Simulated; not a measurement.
# CdSb3O: one candidate of a structure search, part 3 of 3

Where does this trial cell of CdSb3O go when cell and atoms are let free?

DFT PBE, scalar-relativistic, plane waves, PAW.

### 4 Relaxation on the finer mesh

The end of the coarse run is made exact in the group found at a tolerance of 0.06 Å and reduced to its primitive cell.

Input file input.yaml:

```yaml
crystal:
  lattice:
    - [5.4732788334, 0.0, 0.0]
    - [0.0, 5.4732788334, 0.0]
    - [0.0, 0.0, 5.4732788334]
  atoms:
    - { symbol: Cd, position: [0.0, 0.0, 0.0] }
    - { symbol: Sb, position: [0.5, 0.0, 0.0] }
    - { symbol: Sb, position: [0.0, 0.0, 0.5] }
    - { symbol: Sb, position: [0.0, 0.5, 0.0] }
    - { symbol: O, position: [0.5, 0.5, 0.5] }
basis:
  ecutwfc: 420
kpoints:
  mp_grid: { grid: [8, 8, 8] }
hamiltonian:
  xc: pbe
scf:
  occupations: { method: gaussian, width: 0.1 }
output:
  forces: true
  stress: true
  eigenvalues: true
relax:
  adjacent_minimum: "off"
  f_tol: 0.01
  max_steps: 80
  cell: { stress_tol: 0.05 }
```

Started as:

```bash
$ dft run input.yaml --threads 1 --pin off --max-ram 2560MiB --backend cpu --events-out ev --progress --plain --runs-dir out
```

Log, cut to the lines that bear on the results:

```text
Warning: RAYON_NUM_THREADS=1 ignored (pool sized by the plan → 1); use --threads N
[...]
Pseudopotentials: kind: paw
Pseudopotential: Cd, paw, valence charge 20, recommended cutoff 420 eV (normal), Cd.paw
Pseudopotential: Sb, paw, valence charge 15, recommended cutoff 420 eV (normal), Sb.paw
Pseudopotential: O, paw, valence charge 6, recommended cutoff 420 eV (normal), O.paw
Functional definition: PBE
[...]
Crystal: 5 atoms, lattice volume = 163.962 Å³
[...]
  F+E_penalty+E_count = -28266.57497768 eV   max|allowed force component| = 2.123e-29 eV/Å   (the final SCF, on the basis selected at the relaxed cell)
  cell:  # Å, volume = 163.9618 Å³
    - [5.4732788334, 0.0, 0.0]
    - [0.0, 5.4732788334, 0.0]
    - [0.0, 0.0, 5.4732788334]
  atoms:
    - { symbol: Cd, position: [0.0, 0.0, 0.0] }
    - { symbol: Sb, position: [0.5, 0.0, 0.0] }
    - { symbol: Sb, position: [0.0, 0.0, 0.5] }
    - { symbol: Sb, position: [0.0, 0.5, 0.0] }
    - { symbol: O, position: [0.5, 0.5, 0.5] }
```

Run time: 14 s. Hardware: 1 thread of Intel Xeon 6975P-C (Granite Rapids), shared host; peak memory 0.59 GiB.

Step by step:

```
step  energy from step 1 (eV/cell)  largest force component (eV/Å)  pressure (GPa)  volume (Å³)
   1                        0.0000                          0.0000           -0.02       163.96
   2                        0.0000                          0.0000           -0.02       163.96
```

Step 1 is the start. Step 2 repeats the geometry before it on a plane-wave basis chosen anew for that cell, so its energy need not be comparable with the rows above.

|  | before | after | change |
| --- | --- | --- | --- |
| a (Å) | 5.473 | 5.473 | 0.0 % |
| b (Å) | 5.473 | 5.473 | 0.0 % |
| c (Å) | 5.473 | 5.473 | 0.0 % |
| volume (Å³/atom) | 32.79 | 32.79 | 0.0 % |
| shortest distance (Å) | 2.737 | 2.737 | 0.0 % |
| space group (0.01 Å) | Pm-3m | Pm-3m | same |

Forces and stress were held to the start's 48 operations: a distortion of lower symmetry was not tested.

### 5 Changing settings: xc_grid 4, mp_grid.shift [0.5, 0.5, 0.5], preconditioner kerker

input.yaml, as its differences from that of step 4:

```diff
@@ -13,4 +13,5 @@
   ecutwfc: 420
+  xc_grid: 4
 kpoints:
-  mp_grid: { grid: [8, 8, 8] }
+  mp_grid: { grid: [8, 8, 8], shift: [0.5, 0.5, 0.5] }
 hamiltonian:
@@ -19,6 +20,7 @@
   occupations: { method: gaussian, width: 0.1 }
+  mixing: { preconditioner: kerker }
 output:
   forces: true
+  eigenvalues: true
   stress: true
-  eigenvalues: true
 relax:
```

Started as:

```bash
$ dft run input.yaml --threads 1 --pin off --max-ram 2560MiB --backend cpu --events-out ev --progress --plain --runs-dir out
```

Log, cut to the lines that bear on the results:

```text
Warning: RAYON_NUM_THREADS=1 ignored (pool sized by the plan → 1); use --threads N
[...]
Pseudopotentials: kind: paw
Pseudopotential: Cd, paw, valence charge 20, recommended cutoff 420 eV (normal), Cd.paw
Pseudopotential: Sb, paw, valence charge 15, recommended cutoff 420 eV (normal), Sb.paw
Pseudopotential: O, paw, valence charge 6, recommended cutoff 420 eV (normal), O.paw
Functional definition: PBE
[...]
Crystal: 5 atoms, lattice volume = 163.962 Å³
[...]
  F+E_penalty+E_count = -28266.56126722 eV   max|allowed force component| = 3.383e-29 eV/Å   (the final SCF, on the basis selected at the relaxed cell)
  cell:  # Å, volume = 163.9618 Å³
    - [5.4732788334, 0.0, 0.0]
    - [0.0, 5.4732788334, 0.0]
    - [0.0, 0.0, 5.4732788334]
  atoms:
    - { symbol: Cd, position: [0.0, 0.0, 0.0] }
    - { symbol: Sb, position: [0.5, 0.0, 0.0] }
    - { symbol: Sb, position: [0.0, 0.0, 0.5] }
    - { symbol: Sb, position: [0.0, 0.5, 0.0] }
    - { symbol: O, position: [0.5, 0.5, 0.5] }
```

Run time: 10 s. Hardware: 1 thread of Intel Xeon 6975P-C (Granite Rapids), shared host; peak memory 0.69 GiB.

| run | ending | energy change | pressure (GPa) | gap (eV) | force (eV/Å) | cycles | time |
| --- | --- | --- | --- | --- | --- | --- | --- |
| step 4 | converged | 0 | 0.0 | 0.00 | 0.00 | - | 14 s |
| variant | converged | +2.7 meV/atom | 0.0 | 0.00 | 0.00 | - | 10 s |

Changing the numerical grids, k-point mesh and mixing moves the energy by +2.7 meV/atom. Of the settings changed, the mesh is the one that moves energies this far.

### 6 What came out

What follows sums up all 3 parts. Changes of volume or cell count from the first structure of part 1.

| quantity | value |
| --- | --- |
| symmetry at the end (tolerance 0.05 Å) | space group Pm-3m (No. 221) |
| conventional cell | a = 5.473 Å, b = 5.473 Å, c = 5.473 Å, α = 90.00°, β = 90.00°, γ = 90.00° |
| volume | 32.79 Å³/atom |
| energy over the elements (uncorrected; H, N, O, F and Cl as molecules) | +1.27 eV/atom |
| gap on the mesh | none (metal) |

**Reading.** The space group Pm-3m (No. 221) is kept, and the volume per atom grows by 64.2 % from the first guess. With a positive formation energy it can't be a ground state. No finished test with a distortion of lower symmetry is shown, so the end may be a saddle point. Spin-orbit coupling is left out for Sb. Spin polarisation is off in the runs that give these values; a magnetic solution could lie lower.
